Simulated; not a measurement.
# Al2O3: a line through an energy map, part 2 of 2

How does the energy of Al₂O₃ (P-6m2, No. 187; 5 atoms in the cell) vary with shift of O3 along [0 0 1], at volume per atom at fixed shape = 9.060 Å³?

DFT LDA+D3(BJ), scalar-relativistic, plane waves, PAW.

### Step 7. A further run, with the input changed

The input, input.yaml:

```yaml
crystal:
  lattice:
    - [2.7706674819, 0.0, 0.0]
    - [-1.385333741, 2.3994684248, 0.0]
    - [0.0, 0.0, 6.8139470605]
  atoms:
    - { symbol: Al, position: [0.0, 0.0, 0.1965477898] }
    - { symbol: Al, position: [0.0, 0.0, 0.8034522102] }
    - { symbol: O, position: [0.3333333333, 0.6666666667, 0.2931655293] }
    - { symbol: O, position: [0.6666666667, 0.3333333333, 0.0] }
    - { symbol: O, position: [0.3333333333, 0.6666666667, 0.7068344707] }
basis:
  ecutwfc: "80 eV"
kpoints:
  mp_grid: { grid: [9, 9, 4] }
hamiltonian:
  xc: lda
  pseudopotentials: { kind: paw, paw: { folder: soft_1 } }
  dispersion: d3bj
scf:
  occupations: { method: gaussian, width: 0.05 }
  max_iter: 50
output:
  forces: true
  eigenvalues: true
  stress: true
```

Started as:

```
$ dft run input.yaml --threads 1 --pin off --max-ram 2048MiB --backend cpu --events-out ev --progress --plain --runs-dir out
```

The log of the run, cut to the lines that bear on the results:

```text
Warning: basis.ecutwfc = 80 eV is below the records' recommended 420 eV, and the density's cutoff is lower with it unless basis.ecutrho_ratio is high enough to keep the records' density cutoff: compare with a run at a higher cutoff
Warning: <dir> the record states the generating functional pbe (its physics header spells it `PBE`), which answers neither for hamiltonian.xc's functional nor for the lda family's — results may be inconsistent (PPs are generated against a specific XC)
[...]
Warning: the engine holds no damping parameters fitted to this dispersion correction and functional, so the run takes those fitted to pbe (hamiltonian.dispersion, under Limitations)
Warning: RAYON_NUM_THREADS=1 ignored (pool sized by the plan → 1); use --threads N
[...]
Pseudopotentials: kind: paw
Pseudopotential: Al, paw, valence charge 3, recommended cutoff 420 eV (normal), <dir>
Pseudopotential: O, paw, valence charge 6, recommended cutoff 420 eV (normal), <dir>
Functional definition: SPW92
[...]
Crystal: 5 atoms, lattice volume = 45.300 Å³
Basis set: ecut = 80 eV, 69 PW (Γ)
Bands: 17, of which v1, the nominal top of the filled ones, is band 12 counted from 1 (11 counted from 0)
Symmetry: 12 space group operations
Space group: P-6m2 (ITA 187), of the structure as read, at distance tolerance 3.6e-5 Å
k-points: 36 of 324 (time reversal used)
[...]
SCF iter   1: F=—  HF=-2561.902830 eV  |F-HF|=—  |Δ(HF+E_count)|=         —  Δρ=6.51e-1  dr2=1.10e2  ethr=3.10e-3  ⟨swp⟩=6.8  Hψ=3668  notcnv=0
[...]
SCF iter   8: F=-2494.089237 eV  HF=-2494.089237 eV  |F-HF|=2.61e-9  |Δ(HF+E_count)|=   2.17e-7  Δρ=2.91e-6  dr2=4.34e-9  ethr=4.17e-10  ⟨swp⟩=11.8  Hψ=3617  notcnv=0
[...]
SCF converged after 8 iterations
Free energy (F): -2494.089237 eV
[...]
E sigma→0 (E₀):  -2494.089098 eV
Entropy (-TS):   -0.000277 eV (-0.055 meV/atom)
Fermi energy:    11.445401 eV
[...]
--- Forces (eV/Å), atoms counted from 1 ---
  atom   1  Al     0.00000000     0.00000000    -8.32784676
  atom   2  Al     0.00000000     0.00000000     8.32784676
  atom   3  O      0.00000000     0.00000000     8.34736149
  atom   4  O      0.00000000    -0.00000000     0.00000000
  atom   5  O      0.00000000     0.00000000    -8.34736149
[...]
--- Stress (GPa, compression-positive) ---
      138.135518      -0.000000       0.000000
        0.000000     138.135518       0.000000
        0.000000       0.000000      39.803916
  P = ⅓ Tr σ = 105.3583 GPa (1053.583 kbar)
--- Band table (eV; the first three rows and the last of 36) ---
  k-point 0: bands = ["-21.7061", "-20.2483", "-18.8496", "1.4944", "3.0921", "7.5386", "7.5386", "10.0098", "10.0098", "10.6387", "10.6387", "10.8146", "11.2419", "16.0459", "17.7970", "22.7770", "24.2820"]
[...]
```

Wall time 1.5 s (1 thread of Arm Neoverse N1, shared host); peak memory 0.22 GiB.

### Step 8. Checking the result

The run converged and reported no error, with warnings (cutoff below recommended, dispersion damping borrowed, pseudo functional mismatch). It gives a pressure of 105 GPa and a largest force of 8.3 eV/Å, far from the sound run.

The suspect setting: basis.ecutwfc is 80 eV. The cutoff lies far under what these potentials need. The potentials' recommended cutoff is 420 eV.

To undo it: set basis.ecutwfc to 520.0.

```tsv
run	ending	energy change	pressure (GPa)	gap (eV)	force (eV/Å)	cycles	time
step 6	converged	0	13.1	5.31	0.75	7	11 s
altered	converged	+41.09 eV/atom	105.4	0.00	8.35	8	1.5 s
```

Changing the cutoff moves the energy by +41.09 eV/atom, and the pressure goes from 13.1 to 105.4 GPa, the gap on the mesh closes (it was 5.31 eV) and the largest force goes from 0.75 to 8.35 eV/Å. The lower cutoff gives the higher energy: the smaller basis describes the state less well. The log warns that the cutoff is under what these potentials recommend, so the shift is basis error.

### Step 9. Point (0.10 Å, 9.060 Å³)

The input, input.yaml:

```yaml
crystal:
  lattice:
    - [2.7706674819, 0.0, 0.0]
    - [-1.385333741, 2.3994684248, 0.0]
    - [0.0, 0.0, 6.8139470605]
  atoms:
    - { symbol: Al, position: [0.0, 0.0, 0.1965477898] }
    - { symbol: Al, position: [0.0, 0.0, 0.8034522102] }
    - { symbol: O, position: [0.3333333333, 0.6666666667, 0.3075757484] }
    - { symbol: O, position: [0.6666666667, 0.3333333333, 0.0] }
    - { symbol: O, position: [0.3333333333, 0.6666666667, 0.6924242516] }
basis:
  ecutwfc: 520.0
kpoints:
  mp_grid: { grid: [9, 9, 4] }
hamiltonian:
  xc: lda
  pseudopotentials: { kind: paw, paw: { folder: soft_1 } }
  dispersion: d3bj
scf:
  occupations: { method: gaussian, width: 0.05 }
output:
  forces: true
  stress: true
  eigenvalues: true
  write_density: true
  write_potential: true
  elf: true
  volumetric_format: npy
```

Started as:

```
$ dft run input.yaml --threads 1 --pin off --max-ram 2048MiB --backend cpu --events-out ev --progress --plain --runs-dir out
```

The log of the run, cut to the lines that bear on the results:

```text
Warning: <dir> the record states the generating functional pbe (its physics header spells it `PBE`), which answers neither for hamiltonian.xc's functional nor for the lda family's — results may be inconsistent (PPs are generated against a specific XC)
[...]
Warning: the engine holds no damping parameters fitted to this dispersion correction and functional, so the run takes those fitted to pbe (hamiltonian.dispersion, under Limitations)
Warning: RAYON_NUM_THREADS=1 ignored (pool sized by the plan → 1); use --threads N
[...]
[... 4 set-up lines as earlier in the session ...]
[...]
Crystal: 5 atoms, lattice volume = 45.300 Å³
Basis set: ecut = 520 eV, 1213 PW (Γ)
Bands: 17, of which v1, the nominal top of the filled ones, is band 12 counted from 1 (11 counted from 0)
[... 2 set-up lines as earlier in the session ...]
k-points: 36 of 324 (time reversal used)
[...]
SCF iter   1: F=—  HF=-2701.505930 eV  |F-HF|=—  |Δ(HF+E_count)|=         —  Δρ=1.19e-1  dr2=6.13e0  ethr=3.10e-3  ⟨swp⟩=6.4  Hψ=3678  notcnv=0
[...]
SCF iter   7: F=-2699.476110 eV  HF=-2699.476110 eV  |F-HF|=3.01e-8  |Δ(HF+E_count)|=   1.22e-6  Δρ=1.65e-5  dr2=6.55e-8  ethr=4.17e-10  ⟨swp⟩=14.6  Hψ=5531  notcnv=0
[...]
SCF converged after 7 iterations
Free energy (F): -2699.476110 eV
[...]
E sigma→0 (E₀):  -2699.476110 eV
Fermi energy:    8.969515 eV
[...]
--- Forces (eV/Å), atoms counted from 1 ---
  atom   1  Al    -0.00000000    -0.00000000     1.55988654
  atom   2  Al    -0.00000000    -0.00000000    -1.55988654
  atom   3  O     -0.00000000     0.00000000    -1.34422276
  atom   4  O      0.00000000    -0.00000000     0.00000000
  atom   5  O     -0.00000000     0.00000000     1.34422276
[...]
--- Stress (GPa, compression-positive) ---
        5.819456      -0.000000       0.000000
       -0.000000       5.819456       0.000000
        0.000000       0.000000      -0.105492
  P = ⅓ Tr σ = 3.8445 GPa (38.445 kbar)
--- Band table (eV; the first three rows and the last of 36) ---
  k-point 0: bands = ["-13.3760", "-11.2439", "-10.5693", "0.3729", "3.2734", "4.3483", "4.3483", "5.5620", "5.5620", "5.6416", "5.6416", "6.5596", "11.2742", "14.4473", "15.8961", "19.8161", "20.3018"]
[...]
```

It took 11 s on 1 thread of Arm Neoverse N1, shared host; peak memory 0.31 GiB.

Energy on the map's scale: 32 meV/atom.

### Step 10. Point (0.15 Å, 9.060 Å³)

Changes to input.yaml since step 9:

```diff
@@ -8,5 +8,5 @@
     - { symbol: Al, position: [0.0, 0.0, 0.8034522102] }
-    - { symbol: O, position: [0.3333333333, 0.6666666667, 0.3075757484] }
+    - { symbol: O, position: [0.3333333333, 0.6666666667, 0.314780858] }
     - { symbol: O, position: [0.6666666667, 0.3333333333, 0.0] }
-    - { symbol: O, position: [0.3333333333, 0.6666666667, 0.6924242516] }
+    - { symbol: O, position: [0.3333333333, 0.6666666667, 0.685219142] }
 basis:
@@ -25,5 +25 @@
   eigenvalues: true
-  write_density: true
-  write_potential: true
-  elf: true
-  volumetric_format: npy
```

Started as:

```
$ dft run input.yaml --threads 1 --pin off --max-ram 2048MiB --backend cpu --events-out ev --progress --plain --runs-dir out
```

The log of the run, cut to the lines that bear on the results:

```text
Warning: <dir> the record states the generating functional pbe (its physics header spells it `PBE`), which answers neither for hamiltonian.xc's functional nor for the lda family's — results may be inconsistent (PPs are generated against a specific XC)
[...]
Warning: the engine holds no damping parameters fitted to this dispersion correction and functional, so the run takes those fitted to pbe (hamiltonian.dispersion, under Limitations)
Warning: RAYON_NUM_THREADS=1 ignored (pool sized by the plan → 1); use --threads N
[...]
[... 4 set-up lines as earlier in the session ...]
[...]
Crystal: 5 atoms, lattice volume = 45.300 Å³
Basis set: ecut = 520 eV, 1213 PW (Γ)
Bands: 17, of which v1, the nominal top of the filled ones, is band 12 counted from 1 (11 counted from 0)
[... 2 set-up lines as earlier in the session ...]
k-points: 36 of 324 (time reversal used)
[...]
SCF iter   1: F=—  HF=-2701.145523 eV  |F-HF|=—  |Δ(HF+E_count)|=         —  Δρ=1.14e-1  dr2=5.69e0  ethr=3.10e-3  ⟨swp⟩=6.3  Hψ=3684  notcnv=0
[...]
SCF iter   7: F=-2699.292942 eV  HF=-2699.292942 eV  |F-HF|=2.45e-8  |Δ(HF+E_count)|=   1.08e-6  Δρ=1.46e-5  dr2=5.25e-8  ethr=4.17e-10  ⟨swp⟩=6.5  Hψ=3618  notcnv=0
[...]
SCF converged after 7 iterations
Free energy (F): -2699.292942 eV
[...]
E sigma→0 (E₀):  -2699.292942 eV
Fermi energy:    8.923397 eV
[...]
--- Forces (eV/Å), atoms counted from 1 ---
  atom   1  Al     0.00000000    -0.00000000     2.42518142
  atom   2  Al     0.00000000    -0.00000000    -2.42518142
  atom   3  O     -0.00000000     0.00000000    -2.38549730
  atom   4  O     -0.00000000    -0.00000000     0.00000000
  atom   5  O     -0.00000000     0.00000000     2.38549730
[...]
--- Stress (GPa, compression-positive) ---
        2.234906      -0.000000       0.000000
       -0.000000       2.234906       0.000000
        0.000000       0.000000      -4.727707
  P = ⅓ Tr σ = -0.0860 GPa (-0.860 kbar)
--- Band table (eV; the first three rows and the last of 36) ---
  k-point 0: bands = ["-13.4441", "-10.9766", "-10.5130", "0.1971", "3.2739", "4.2008", "4.2008", "5.8923", "5.8923", "5.9107", "5.9107", "6.7155", "11.0121", "14.4412", "15.8017", "19.9444"]
[...]
```

Wall time 7.4 s (1 thread of Arm Neoverse N1, shared host); peak memory 0.31 GiB.

That is 68 meV/atom from the zero.

### Step 11. The line in numbers

The summary covers parts 1 to 2.

```
shift of O3 along [0 0 1], its symmetry partners moved as symmetry demands (measured in the relaxed cell) (Å)  step  energy (meV/atom)  slope (meV/atom per Å)  pressure (GPa)  band gap on the k-mesh (eV)  largest force on an atom (eV/Å)
                                                                                                        −0.15     3                155                   −1500            29.5                         5.59                             3.82
                                                                                                        −0.10     4                 90                   −1108            23.8                         5.63                             2.82
                                                                                                        −0.05     5                 45                    −705            18.3                         5.53                             1.79
                                                                                                         0.00     6                 20                    −295            13.1                         5.31                             0.75
                                                                                                         0.05     –                 15                     117             8.3                         5.00                             0.67
                                                                                                         0.10     9                 32                     528             3.8                         4.61                             1.56
                                                                                                         0.15    10                 68                     937            −0.1                         4.18                             2.42
```

Energies count from the relaxed crystal. Rows without a step come from runs not printed here or follow by symmetry. Slopes come from the forces (and the stress, where the cell changes), not from differences of energies.

```tsv
run	outcome
step 7, run with ecutwfc 80 eV (against step 6)	converged, 8 SCF cycles; not a sound result
```

Along the line the energy is lowest at 0.05 Å, 15 meV/atom from the zero. Energies and slopes round the minimum, fitted together, put the minimum at 0.036 Å, with a curvature of about 8200 meV/atom per Å². The highest point computed, at −0.15 Å, lies 140 meV/atom above the lowest. This is one cut through a surface in two coordinates; the map's lowest point lies off it. With the other coordinates free, the energies away from the reference would be the same or lower.

These are semilocal Kohn-Sham gaps, which aren't the measured quantity. Such gaps usually fall short of the measured ones.
